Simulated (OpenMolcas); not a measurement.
**Dy²⁺ among point charges: CASSCF levels and susceptibility**

How does a field of 8 point charges split the states of Dy²⁺, and what χT follows?

The numbers are computed with OpenMolcas 26.06 (state-averaged CASSCF, spin-orbit coupling by RASSI with atomic mean-field integrals), except any that are marked as measured or tabulated.

**1. What is computed**

- Species: Dy²⁺ (dysprosium, Z = 66, 64 electrons)
- Basis: ANO-RCC-VDZP [7s6p4d2f1g], 68 functions
- Scalar Hamiltonian: DKH2, point nucleus
- Inactive shells: 1s 2s 2p 3s 3p 3d 4s 4p 4d 5s 5p
- Active space: 10 electrons in 7 orbitals (4f)
- Some configurations of this space: 4f¹⁰
- Orbitals: optimised for the highest spin of each parity, averaged over all roots

Outer shells as boxes (Hund's rule):

4f10
```
4f [↑↓][↑↓][↑↓][↑ ][↑ ][↑ ][↑ ]
```

The ion sits among 8 point charges of -1 e arranged as a hexagonal bipyramid (D6h), 2.51 Å from the ion, with the axial distance 2.610 Å.

The work runs as a chain of OpenMolcas steps in one folder; each step below is one input file. Labels, J, g values, rates, χT and fits are worked out afterwards by a script from the matrices that RASSI stores. The input lists half of the charges; inversion (Group=XYZ) makes the rest.

**2. GATEWAY and SEWARD: basis and integrals**

The input, a.inp:

```
&GATEWAY
Coord
1

Dy 0.0 0.0 0.0
Basis=ANO-RCC-VDZP
Group=XYZ
NoMove
AngMom=0.0 0.0 0.0
AMFI
XField
4 Angstrom 0
2.510000 0.000000 0.000000 -1.000000
1.255000 2.173724 0.000000 -1.000000
1.255000 -2.173724 0.000000 -1.000000
0.000000 0.000000 2.610400 -1.000000
&SEWARD
```

Started as:

```bash
$ OMP_NUM_THREADS=1 MOLCAS_MEM=2252 MOLCAS_PROJECT=a pymolcas a.inp > a.log
```

The log of the run:

```text
Basis set label: DY.ANO-RCC...7S6P4D2F1G.

      Electronic valence basis set:
      ------------------
      Associated Effective Charge  66.000000 au
      Associated Actual Charge     66.000000 au
      Nuclear Model: Point charge

      Shell  nPrim  nBasis  Cartesian Spherical Contaminant
         s      25       7        X
         p      22       6        X
         d      15       4                 X
         f      11       2                 X
         g       4       1                 X
                  Relativistic Douglas-Kroll-Hess integrals:
                    - DKH order of Hamiltonian: 2
                    - DKH order of Properties : 0
                  Atomic mean-field integrals
```

**3. CASSCF: quintets of even parity, 35 roots**

The input, a.inp:

```
&RASSCF
FileOrb=start.orb
Symmetry=1
Spin=5
nActEl=10 0 0
Inactive=15 12
Ras2=0 7
CIRoot=35 35 1
SDav=35
CIMx=300
Iter=120 100
PrWF=0.3
OrbListing=Nothing
MaxOrb=0
>>> COPY $Project.JobIph JOB001
```

start.orb holds the contracted functions of the basis, ordered by shell, or the orbitals of the step before.

The log of the run, cut to the lines that bear on the results:

```text
[...]
      Number of active orbitals                  7
[...]
      Spin quantum number                      2.0
[...]
      Active orbitals                            0   7
[...]
      Number of CSFs                            35
      Number of root(s) required                35
[...]
      Convergence after 10 iterations
[...]
      Natural orbitals and occupation numbers for root  1
      sym 2:   1.290151   1.677401   1.163971   1.788553   1.163971   1.677401   1.238552
      Natural orbitals and occupation numbers for root  2
      sym 2:   1.759590   1.614062   1.040462   1.385938   1.325446   1.634093   1.240409
      Natural orbitals and occupation numbers for root  3
      sym 2:   1.030459   1.537219   1.194932   1.432322   1.805068   1.437334   1.562665
::    RASSCF root number  1 Total energy: -12149.11556119
::    RASSCF root number  2 Total energy: -12149.11544291
::    RASSCF root number  3 Total energy: -12149.11544291
[...]
::    RASSCF root number 27 Total energy: -12148.99663565
::    RASSCF root number 28 Total energy: -12148.99650714
::    RASSCF root number 29 Total energy: -12148.99650714
::    RASSCF root number 30 Total energy: -12148.99623739
```

**4. CASSCF: triplets of even parity, 162 roots**

The input, a.inp:

```
&RASSCF
FileOrb=start.orb
Symmetry=1
Spin=3
nActEl=10 0 0
Inactive=15 12
Ras2=0 7
CIRoot=162 162 1
SDav=210
CIMx=300
Iter=120 100
PrWF=0.3
OrbListing=Nothing
MaxOrb=0
CIOnly
>>> COPY $Project.JobIph JOB002
```

Started as:

```bash
$ OMP_NUM_THREADS=1 MOLCAS_MEM=2252 MOLCAS_PROJECT=a pymolcas a.inp > a.log
```

The log of the run, cut to the lines that bear on the results:

```text
[...]
      Number of active orbitals                  7
[...]
      Spin quantum number                      1.0
[...]
      Active orbitals                            0   7
[...]
      Number of CSFs                           210
      Number of root(s) required               162
[...]
      Natural orbitals and occupation numbers for root  1
      sym 2:   1.385332   1.396867   1.475142   1.416876   1.474928   1.425426   1.425429
      Natural orbitals and occupation numbers for root  2
      sym 2:   1.385332   1.396867   1.474928   1.416876   1.475142   1.425427   1.425429
      Natural orbitals and occupation numbers for root  3
      sym 2:   1.409226   1.452270   1.387496   1.398609   1.501520   1.452270   1.398609
::    RASSCF root number  1 Total energy: -12149.02611917
::    RASSCF root number  2 Total energy: -12149.02611917
::    RASSCF root number  3 Total energy: -12149.02590725
[...]
::    RASSCF root number 27 Total energy: -12148.99213992
::    RASSCF root number 28 Total energy: -12148.99207705
::    RASSCF root number 29 Total energy: -12148.99207705
::    RASSCF root number 30 Total energy: -12148.99182436
```

CIOnly: the orbitals of an earlier block are kept, and only the CI is solved.

**5. Reference wave functions, singlets of even parity, 162 roots**

The input, a.inp:

```
&RASSCF
FileOrb=start.orb
Symmetry=1
Spin=1
nActEl=10 0 0
Inactive=15 12
Ras2=0 7
CIRoot=162 162 1
SDav=196
CIMx=300
Iter=120 100
PrWF=0.3
OrbListing=Nothing
MaxOrb=0
CIOnly
>>> COPY $Project.JobIph JOB003
```

The log of the run, cut to the lines that bear on the results:

```text
[...]
      Number of active orbitals                  7
[...]
      Spin quantum number                      0.0
[...]
      Active orbitals                            0   7
[...]
      Number of CSFs                           196
      Number of root(s) required               162
[...]
      Natural orbitals and occupation numbers for root  1
      sym 2:   1.225054   1.501182   1.204126   1.859609   1.354847   1.500338   1.354844
      Natural orbitals and occupation numbers for root  2
      sym 2:   1.225054   1.500338   1.204126   1.859609   1.354844   1.501182   1.354847
      Natural orbitals and occupation numbers for root  3
      sym 2:   1.321554   1.327947   1.811907   1.111082   1.809569   1.321595   1.296346
::    RASSCF root number  1 Total energy: -12148.97317820
::    RASSCF root number  2 Total energy: -12148.97317820
::    RASSCF root number  3 Total energy: -12148.97270322
[...]
::    RASSCF root number 27 Total energy: -12148.94308140
::    RASSCF root number 28 Total energy: -12148.94193083
::    RASSCF root number 29 Total energy: -12148.94179526
::    RASSCF root number 30 Total energy: -12148.94160825
```

CIOnly: the orbitals of an earlier block are kept, and only the CI is solved.

**6. RASSI: spin-orbit coupling between the states**

The input, a.inp:

```
&RASSI
NrOfJobIphs=3 33 106 31
1 2 3 4 5 6 7 8 9 10 11 12 13 14 15 16 17 18 19 20 21 22 23 24 25 26 27
28 29 30 31 32 33
1 2 3 4 5 6 7 8 9 10 11 12 13 14 15 16 17 18 19 20 21 22 23 24 25 26 27
28 29 30 31 32 33 34 35 36 37 38 39 40 41 42 43 44 45 46 47 48 49 50 51
52 53 54 55 56 57 58 59 60 61 62 63 64 65 66 67 68 69 70 71 72 73 74 75
76 77 78 79 80 81 82 83 84 85 86 87 88 89 90 91 92 93 94 95 96 97 98 99
100 101 102 103 104 105 106
1 2 3 4 5 6 7 8 9 10 11 12 13 14 15 16 17 18 19 20 21 22 23 24 25 26 27
28 29 30 31
IphNames
JOB001
JOB002
JOB003
EJob
SpinOrbit
DIPRint=1.0
SOCoupling=1000.0
Subsets=2
Property=9
'ANGMOM' 1 'ANGMOM' 2 'ANGMOM' 3 'MLTPL  1' 1 'MLTPL  1' 2 'MLTPL  1' 3
'AMFI' 1 'AMFI' 2 'AMFI' 3
SOProperty=3
'ANGMOM' 1 'ANGMOM' 2 'ANGMOM' 3
```

The log of the run:

```text
SPIN-FREE ENERGIES:
  (Shifted by EMIN (a.u.) =     -12149.1155611939)

 SF State       Relative EMIN(au)   Rel lowest level(eV)    D:o, cm**(-1)      L_eff

     1             0.0000000000        0.0000000000              0.0000         6.0
     2             0.0001182802        0.0032185685             25.9595         6.0
     3             0.0001182802        0.0032185685             25.9595         6.0
     4             0.0004431618        0.0120590472             97.2628         6.0
     5             0.0004431618        0.0120590472             97.2628         6.0
     6             0.0007666636        0.0208619791            168.2632         6.0
     7             0.0011958697        0.0325412732            262.4631         6.0
     8             0.0015487379        0.0421433062            339.9087         6.0
     9             0.0015487379        0.0421433062            339.9087         6.0
    10             0.0019128035        0.0520500352            419.8118         6.0
    11             0.0019128035        0.0520500352            419.8118         6.0
    12             0.0019190174        0.0522191248            421.1756         6.0
    13             0.0019254126        0.0523931465            422.5792         6.0
    14             0.0738483394        2.0095156863          16207.8371         3.0
    15             0.0740685913        2.0155090459          16256.1768         3.0
    16             0.0757585867        2.0614961632          16627.0879         0.0
    17             0.0759916263        2.0678374934          16678.2342         3.0
    18             0.0759916263        2.0678374934          16678.2342         3.0
    19             0.0766787276        2.0865344737          16829.0355         3.0
    20             0.0766787276        2.0865344737          16829.0355         3.0
    21             0.0768708140        2.0917614109          16871.1936         3.0
    34             0.0894420212        2.4338413845          19630.2546         7.0
    35             0.0894420212        2.4338413845          19630.2546         7.0
    36             0.0896539464        2.4396081644          19676.7668         7.0
    37             0.0896565945        2.4396802236          19677.3480         7.0
    38             0.0897515865        2.4422650865          19698.1964         7.0
    39             0.0897515865        2.4422650865          19698.1964         7.0
    40             0.0897763644        2.4429393270          19703.6345         7.0
    41             0.0897763644        2.4429393270          19703.6345         7.0
    42             0.0897816941        2.4430843563          19704.8042         7.0
    43             0.0897825481        2.4431075932          19704.9916         7.0
    44             0.0897930948        2.4433945838          19707.3064         7.0
    45             0.0897930948        2.4433945838          19707.3064         7.0
    46             0.0898193972        2.4441103096          19713.0791         7.0
    47             0.0898193972        2.4441103096          19713.0791         7.0
    48             0.0898292325        2.4443779413          19715.2377         7.0
    49             0.1133834633        3.0853212138          24884.7938         5.0
    50             0.1134874847        3.0881517803          24907.6239         5.0
    51             0.1134874847        3.0881517803          24907.6239         5.0
    52             0.1138454583        3.0978927372          24986.1900         5.0
Eigenvalues of complex Hamiltonian:
   -----------------------------------
  (Shifted by EMIN (a.u.) =     -12149.1155611939)

 SO State       Relative EMIN(au)   Rel lowest level(eV)    D:o, cm**(-1)     J-value

     1            -0.0299100746        0.0000000000              0.0000         8.0
     2            -0.0298549183        0.0015008812             12.1054         7.9
     3            -0.0298549183        0.0015008786             12.1054         7.9
     4            -0.0296990787        0.0057414908             46.3082         7.7
     5            -0.0296990788        0.0057414881             46.3082         7.7
     6            -0.0295376017        0.0101355049             81.7484         7.5
     7            -0.0292905792        0.0168573300            135.9635         7.5
     8            -0.0290648214        0.0230005106            185.5116         7.0
     9            -0.0290648215        0.0230005098            185.5116         7.0
    10            -0.0287304609        0.0320989235            258.8953         6.4
    11            -0.0287304609        0.0320989238            258.8953         6.4
    12            -0.0284304364        0.0402630059            324.7430         5.5
    13            -0.0284210033        0.0405196951            326.8134         5.5
    14            -0.0282349254        0.0455831327            367.6528         2.4
    15            -0.0282349254        0.0455831327            367.6528         2.4
    16            -0.0282308735        0.0456933903            368.5420         4.3
    17            -0.0282308735        0.0456933903            368.5420         4.3
    18            -0.0104411533        0.5297763380           4272.9343         7.0
    19            -0.0103846275        0.5313144834           4285.3403         6.9
    20            -0.0103846274        0.5313144871           4285.3403         6.9
    21            -0.0102205383        0.5357795765           4321.3537         6.7
    22            -0.0102205383        0.5357795790           4321.3537         6.7
    23            -0.0099719982        0.5425426973           4375.9020         6.4
    24            -0.0099591351        0.5428927225           4378.7251         6.4
    25            -0.0096497720        0.5513109196           4446.6224         5.8
    26            -0.0096497720        0.5513109194           4446.6224         5.8
    27            -0.0093201977        0.5602790931           4518.9556         5.1
    28            -0.0093201977        0.5602790931           4518.9556         5.1
    29            -0.0090430250        0.5678213467           4579.7880         4.0
    30            -0.0090428373        0.5678264535           4579.8292         4.0
    31            -0.0088957254        0.5718295733           4612.1165         2.2
    32            -0.0088957254        0.5718295733           4612.1165         2.2
    33             0.0039298050        0.9208300354           7426.9951         6.0
    34             0.0039921205        0.9225257268           7440.6718         5.9
    35             0.0039921206        0.9225257287           7440.6718         5.9
    36             0.0041746874        0.9274936239           7480.7406         5.7
    37             0.0041746874        0.9274936237           7480.7406         5.7
    38             0.0044233193        0.9342592420           7535.3090         5.3
    39             0.0045095404        0.9366054390           7554.2323         5.3
    40             0.0048245255        0.9451766200           7623.3636         4.6
    41             0.0048245255        0.9451766198           7623.3636         4.6
Weights of the five most important spin-orbit-free states for each spin-orbit state.

 SO State  Total energy (au)           Spin-free states, spin, and weights
 -------------------------------------------------------------------------------------------------------
    1        -0.029910       1 2.0  0.4114    2 2.0  0.2338    3 2.0  0.2338    4 2.0  0.0367    5 2.0  0.0367
    2        -0.029855       3 2.0  0.4270    1 2.0  0.3099    4 2.0  0.0811    5 2.0  0.0811    2 2.0  0.0333
    3        -0.029855       2 2.0  0.4270    1 2.0  0.3099    4 2.0  0.0811    5 2.0  0.0811    3 2.0  0.0333
    4        -0.029699       5 2.0  0.3491    3 2.0  0.1857    2 2.0  0.1857    1 2.0  0.1101    6 2.0  0.0952
    5        -0.029699       4 2.0  0.3491    3 2.0  0.1857    2 2.0  0.1857    1 2.0  0.1101    6 2.0  0.0952
    6        -0.029538       6 2.0  0.2801    5 2.0  0.2391    4 2.0  0.2391    3 2.0  0.0909    2 2.0  0.0909
    7        -0.029291       7 2.0  0.2744    4 2.0  0.1878    5 2.0  0.1878    3 2.0  0.0903    2 2.0  0.0903
    8        -0.029065       7 2.0  0.2599    9 2.0  0.2046    6 2.0  0.1873    4 2.0  0.1274    5 2.0  0.1265
    9        -0.029065       7 2.0  0.2599    8 2.0  0.2046    6 2.0  0.1873    5 2.0  0.1274    4 2.0  0.1265
   10        -0.028730       9 2.0  0.2158    8 2.0  0.2158    7 2.0  0.1975    6 2.0  0.1883   11 2.0  0.1114
   11        -0.028730       9 2.0  0.2158    8 2.0  0.2158    7 2.0  0.1975    6 2.0  0.1883   10 2.0  0.1114
   12        -0.028430       9 2.0  0.2572    8 2.0  0.2572   10 2.0  0.1848   11 2.0  0.1848   12 2.0  0.0457
```

These steps took 97 s in all on 1 thread of Intel Xeon Platinum 8259CL at 2.50GHz (Skylake/Cascade Lake), shared host.

States without spin-orbit coupling:

| state | degeneracy | E (cm-1) | free-ion L (%) |
| --- | --- | --- | --- |
| quintet | 1 | 0 | I (100) |
| quintet | 2 | 26 | I (100) |
| quintet | 2 | 97 | I (100) |
| quintet | 1 | 168 | I (100) |
| quintet | 1 | 262 | I (100) |
| quintet | 2 | 340 | I (100) |
| quintet | 2 | 420 | I (100) |
| quintet | 1 | 421 | I (100) |
| quintet | 1 | 423 | I (100) |
| quintet | 1 | 16208 | F (100) |
| quintet | 1 | 16256 | F (100) |
| quintet | 1 | 16627 | S (100) |
| quintet | 2 | 16678 | F (100) |
| quintet | 2 | 16829 | F (100) |
| quintet | 1 | 16871 | F (100) |
| triplet | 2 | 19630 | K (100) |
| triplet | 1 | 19677 | K (100) |
| triplet | 1 | 19677 | K (100) |
| triplet | 2 | 19698 | K (100) |
| triplet | 2 | 19704 | K (100) |
| triplet | 2 | 19705 | K (100) |
| triplet | 2 | 19707 | K (100) |
| triplet | 2 | 19713 | K (100) |
| triplet | 1 | 19715 | K (100) |

With spin-orbit coupling:

| E (cm-1) | Degeneracy | 2S+1 | J | abs mJ (%) | g |
| --- | --- | --- | --- | --- | --- |
| 0.0 | 1 | 5 | 8.00 | 0 (99) |  |
| 12.1 | 2 | 5 | 8.00 | 1 (99) | 0.00 0.00 2.41 |
| 46.3 | 2 | 5 | 8.00 | 2 (96) | 0.00 0.00 4.49 |
| 81.8 | 1 | 5 | 8.00 | 3 (100) |  |
| 136.0 | 1 | 5 | 8.00 | 3 (100) |  |
| 185.5 | 2 | 5 | 8.00 | 4 (96) | 0.00 0.00 9.48 |
| 258.9 | 2 | 5 | 8.00 | 5 (99) | 0.00 0.00 12.36 |
| 324.7 | 1 | 5 | 8.00 | 6 (100) |  |
| 326.8 | 1 | 5 | 8.00 | 6 (99) |  |
| 367.7 | 2 | 5 | 8.00 | 8 (100) | 0.00 0.00 19.90 |
| 368.5 | 2 | 5 | 8.00 | 7 (100) | 0.00 0.00 17.40 |
| 4273 | 1 | 5 | 7.00 | 0 (100) |  |
| 4285 | 2 | 5 | 7.00 | 1 (100) | 0.00 0.00 2.39 |
| 4321 | 2 | 5 | 7.00 | 2 (100) | 0.00 0.00 4.77 |
| 4376 | 1 | 5 | 7.00 | 3 (100) |  |
| 4379 | 1 | 5 | 7.00 | 3 (100) |  |
| 4447 | 2 | 5 | 7.00 | 4 (100) | 0.00 0.00 9.46 |
| 4519 | 2 | 5 | 7.00 | 5 (100) | 0.00 0.00 11.78 |
| 4580 | 2 | 5 | 7.00 | 6 (100) | 0.00 0.00 14.10 |
| 4612 | 2 | 5 | 7.00 | 7 (100) | 0.00 0.00 16.46 |
| 7427 | 1 | 5 | 6.00 | 0 (100) |  |
| 7441 | 2 | 5 | 6.00 | 1 (100) | 0.00 0.00 2.20 |
| 7481 | 2 | 5 | 6.00 | 2 (100) | 0.00 0.00 4.33 |
| 7535 | 1 | 5 | 6.00 | 3 (100) |  |

The table of states holds 24 of 111 computed; the rest, higher up, is left out. Principal g values are given for doublets only; a zero marks a field direction without first-order Zeeman splitting.

Powder χT (cm³ K/mol): 3.19 at 2 K, 7.37 at 5 K, 10.47 at 10 K, 12.13 at 20 K, 13.20 at 50 K, 13.61 at 100 K, 13.76 at 150 K, 13.84 at 200 K, 13.88 at 250 K, 13.91 at 300 K.

Stevens parameters of the J = 8 multiplet, 369 cm⁻¹ wide (cm⁻¹): B20 = 2.030e+00, B40 = -3.306e-03, B60 = -5.297e-07, B66 = -1.646e-04.

**7. What came out**

| quantity | value |
| --- | --- |
| method | CASSCF |
| spin-free ground state | quintet, 1-fold in its orbital part |
| first state of the same spin within the active space | quintet at 26 cm⁻¹ |
| lowest level | 1-fold |
| next level | 12.1 cm⁻¹ |
| χT at 300 K | 13.91 cm³ K/mol |
| effective moment at 300 K | 10.55 μB |

In words: The spin-free ground state (quintet) comes to 100 % from free-ion I terms and keeps the highest spin of the shell. The triplets, singlets rest on orbitals optimised for another spin in at least one step, which raises them against the optimised states. Not all states of the active space went into the spin-orbit step. High states of lower spin are left out of the spin-orbit mixing, and CASSCF puts spin-flip levels too high. This is an electrostatic model: the charges have no orbitals.
